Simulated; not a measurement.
# GeN+ (singlet): wave-function methods side by side at distance Ge1–N2 = 4.241 Å, 6-31G, part 2 of 2

Gaussian basis; 6-31G, core rule «outside noble gas», up to 15 orbitals frozen. Earlier steps stand in the parts before.

## 11. CASSCF and NEVPT4(SD), 8 electrons in 8 orbitals

Input file in.yaml:

```yaml
crystal:
  periodic: [false, false, false]
  atoms:
    - {symbol: Ge, position_ang: [0.000000, 0.000000, 0.000000]}
    - {symbol: N, position_ang: [0.000000, 0.000000, 4.241000]}
basis:
  gaussian: {orbitals: 6-31G}
total_charge: 1
correlation: {method: fic_nevpt4_sd, electrons: outside_noble_gas, active_space: {window: {electrons: 8, orbitals: 8}, shells: [{species: Ge, l: s, shell: 4}, {species: Ge, l: p, shell: 4}, {species: "N", l: s, shell: 2}, {species: "N", l: p, shell: 2}]}}
```

Command:

```console
dft run in.yaml --threads 1 --pin off --events-out ev --progress --plain --max-ram 2393MiB
```

Output, shortened:

```text
Functional definition: HF
  name "HF"
  cite "Fock, Z. Phys. 61, 126 (1930) doi:10.1007/BF01340294"
  parent pbe
[...]
594 factors; integrals over basis functions are off by at most 8.8e-8 eV
[...]
mean field -57927.63304834 eV, -2128.8012497664 hartree, gradient 2.2e-6 eV, S^2 0.000000; 16 other end points of the search recorded, 0 dependent functions left out; unrestricted orbitals would lower it
reference -57927.63304834 eV, -2128.8012497664 hartree; 19, 19 occupied and 19, 19 virtual orbitals, 594 factors
state -57933.60968470 eV, -2129.0208871018 hartree
state -57933.60968470 eV, -2129.0208871018 hartree; corrected -57934.79609724 eV, -2129.0644869584 hartree
Total energy: -57934.79609724 eV, -2129.0644869584 hartree
Checks for a lower state left out: starts, orbital_swaps
```

Wall time 3.3 s (1 thread of Intel Xeon 6975P-C, shared host).

From the report: 1,216 determinants; active occupations 2.00, 1.94, 1.01, 1.00, 1.00, 0.99, 0.03, 0.03.

## 12. CASSCF and NEVPT2, 8 electrons in 8 orbitals

Input file in.yaml:

```yaml
crystal:
  periodic: [false, false, false]
  atoms:
    - {symbol: Ge, position_ang: [0.000000, 0.000000, 0.000000]}
    - {symbol: N, position_ang: [0.000000, 0.000000, 4.241000]}
basis:
  gaussian: {orbitals: 6-31G}
total_charge: 1
correlation: {method: sc_nevpt2, electrons: outside_noble_gas, active_space: {window: {electrons: 8, orbitals: 8}, shells: [{species: Ge, l: s, shell: 4}, {species: Ge, l: p, shell: 4}, {species: "N", l: s, shell: 2}, {species: "N", l: p, shell: 2}]}}
```

The command is unchanged.

Output, shortened:

```text
Functional definition: HF
  name "HF"
  cite "Fock, Z. Phys. 61, 126 (1930) doi:10.1007/BF01340294"
  parent pbe
[...]
594 factors; integrals over basis functions are off by at most 8.8e-8 eV
[...]
mean field -57927.63304834 eV, -2128.8012497664 hartree, gradient 2.2e-6 eV, S^2 0.000000; 16 other end points of the search recorded, 0 dependent functions left out; unrestricted orbitals would lower it
reference -57927.63304834 eV, -2128.8012497664 hartree; 19, 19 occupied and 19, 19 virtual orbitals, 594 factors
state -57933.60968470 eV, -2129.0208871018 hartree
state -57933.60968470 eV, -2129.0208871018 hartree; corrected -57934.44792814 eV, -2129.0516919799 hartree
Total energy: -57934.44792814 eV, -2129.0516919799 hartree
Checks for a lower state left out: starts, orbital_swaps
```

Run time: 2.9 s. Hardware: 1 thread of Intel Xeon 6975P-C, shared host.

From the report: 1,216 determinants; active occupations 2.00, 1.94, 1.01, 1.00, 1.00, 0.99, 0.03, 0.03.

## 13. Full CI

Input file in.yaml:

```yaml
crystal:
  periodic: [false, false, false]
  atoms:
    - {symbol: Ge, position_ang: [0.000000, 0.000000, 0.000000]}
    - {symbol: N, position_ang: [0.000000, 0.000000, 4.241000]}
basis:
  gaussian: {orbitals: 6-31G}
total_charge: 1
correlation: {method: fci, electrons: outside_noble_gas}
```

Same command.

Output, shortened:

```text
Functional definition: HF
  name "HF"
  cite "Fock, Z. Phys. 61, 126 (1930) doi:10.1007/BF01340294"
  parent pbe
[...]
594 factors; integrals over basis functions are off by at most 8.8e-8 eV
[...]
mean field -57927.63304834 eV, -2128.8012497664 hartree, gradient 2.2e-6 eV, S^2 0.000000; 16 other end points of the search recorded, 0 dependent functions left out; unrestricted orbitals would lower it
[...]
determinant -57927.63304834 eV, -2128.8012497664 hartree, with singles and doubles -57933.27487339 eV, -2129.0085830128 hartree
determinant -57926.22789345 eV, -2128.7496112768 hartree, with singles and doubles -57932.64102545 eV, -2128.9852895309 hartree
determinant -57924.66478993 eV, -2128.6921682821 hartree, with no singles and doubles
unrestricted determinant -57933.91886605 eV, -2129.0322493066 hartree, S^2 2.0010
15 core orbitals not correlated: weight in the atoms' cores, before any rotation towards them, 1.000 or more for the frozen orbitals, at most 0.000 for the correlated occupied ones
reference -57927.63304834 eV, -2128.8012497664 hartree; 4, 4 occupied and 19, 19 virtual orbitals, 594 factors
state -57934.85473084 eV, -2129.0666417036 hartree
Total energy: -57934.85473084 eV, -2129.0666417036 hartree
```

It took 11 min on 1 thread of Intel Xeon 6975P-C, shared host; peak memory 1.9 GiB.

From the report: 19,602,700 determinants, symmetry A2.

## 14. Full CI in the symmetry of the determinant

Edit in.yaml of step 13 so:

```diff
@@ -6,3 +6,3 @@
 basis:
-  gaussian: {orbitals: 6-31G}
+  gaussian: {orbitals: 6-31G, occupation: {up: {"A1": 11, "A2": 1, "B1": 4, "B2": 3}, down: {"A1": 11, "A2": 1, "B1": 4, "B2": 3}}}
 total_charge: 1
```

Same command.

Output, shortened:

```text
Functional definition: HF
  name "HF"
  cite "Fock, Z. Phys. 61, 126 (1930) doi:10.1007/BF01340294"
  parent pbe
[...]
594 factors; integrals over basis functions are off by at most 8.8e-8 eV
[...]
mean field -57927.63304834 eV, -2128.8012497664 hartree, gradient 4.3e-6 eV, S^2 0.000000; 0 other end points of the search recorded, 0 dependent functions left out; unrestricted orbitals would lower it
[...]
unrestricted determinant -57933.91886632 eV, -2129.0322493167 hartree, S^2 2.0010
15 core orbitals not correlated: weight in the atoms' cores, before any rotation towards them, 1.000 or more for the frozen orbitals, at most 0.000 for the correlated occupied ones
reference -57927.63304834 eV, -2128.8012497664 hartree; 4, 4 occupied and 19, 19 virtual orbitals, 594 factors
state -57934.85473084 eV, -2129.0666417035 hartree
Total energy: -57934.85473084 eV, -2129.0666417035 hartree
```

Run time: 3.7 min. Hardware: 1 thread of Intel Xeon 6975P-C, shared host; peak memory 1.3 GiB.

From the report: 19,602,925 determinants, symmetry A1.

## 15. Natural occupations

Natural occupations of the FCI state about the gap (report; correlated orbitals 1 to 10): 1.986, 1.935, 1.270, 0.861, 0.860, 0.449, 0.447, 0.152, 0.011, 0.008. The count of effectively unpaired electrons, Σ n²(2 − n)², is 3.85; a single determinant of this spin has 0.

## 16. Misses and costs

The yardstick is full CI for this spin, exact in this basis with these frozen cores. Rows without a time are mean-field rows or come out of runs for another level: lower rungs of the coupled-cluster runs, CASSCF and MRCISD of the multireference runs, or the Hartree-Fock search.

Differences are taken before rounding.

```csv
method,energy from the lowest RHF (kJ/mol),from FCI (kJ/mol),time
RHF,0.0,+696.8,
UHF,-606.5,+90.3,1.9 s
RMP2,-472.7,+224.1,
CISD,-544.2,+152.6,0.96 s
RCCSD,-646.5,+50.3,
RCCSD(T),-715.2,-18.5,4.4 s
BCCD(T),-702.4,-5.6,4.6 s
RCCSDT,-691.1,+5.7,
RCCSDT(Q),-700.5,-3.7,7.5 s
FCI,-696.8,0,11 min
```

Among the levels timed on like hardware and quicker than the yardstick, those that no quicker one beats, quickest first: CISD (0.96 s, +152.6 kJ/mol); UHF (1.9 s, +90.3 kJ/mol); RCCSD(T) (4.4 s, -18.5 kJ/mol); BCCD(T) (4.6 s, -5.6 kJ/mol); RCCSDT(Q) (7.5 s, -3.7 kJ/mol).

Left out of the table: CASSCF pair, NEVPT2 pair, MRCISD pair, MRCISD+Q pair, CASSCF valence, NEVPT2 valence, NEVPT4(SD) valence, MRCISD valence, MRCISD+Q valence (the active space lost an orbital or holds another state than full CI finds).

The program flags RCCSD(T), BCCD(T), RCCSDT(Q) as in doubt (see the logs), so those rows may rest on another solution.

## 17. Results

This closing draws on all 2 parts.

```
                         quantity          value
          FCI from the RHF energy     -7.2216 eV
                    RMP2 from FCI  +224.1 kJ/mol
                   RCCSD from FCI   +50.3 kJ/mol
                RCCSD(T) from FCI   -18.5 kJ/mol
               RCCSDT(Q) from FCI    -3.7 kJ/mol
levels within 1 kcal/mol (43 meV)      RCCSDT(Q)
                    T1 diagnostic          0.073
   effectively unpaired electrons           3.85
```

In words: RCCSD(T) misses by -18.5 kJ/mol, 2.7 % of the correlation energy. RCCSD(T), BCCD(T), RCCSDT(Q) fall below full CI, which methods that aren't variational can do. With 3.8 effectively unpaired electrons against 0 the state is strongly multireference. These misses are within one basis, not against nature.

For cost: RCCSDT(Q) gets within 3.7 kJ/mol in 7.5 s, where FCI took 11 min; the quickest level in the cost chart, CISD, takes 0.96 s and misses by 152.6 kJ/mol.
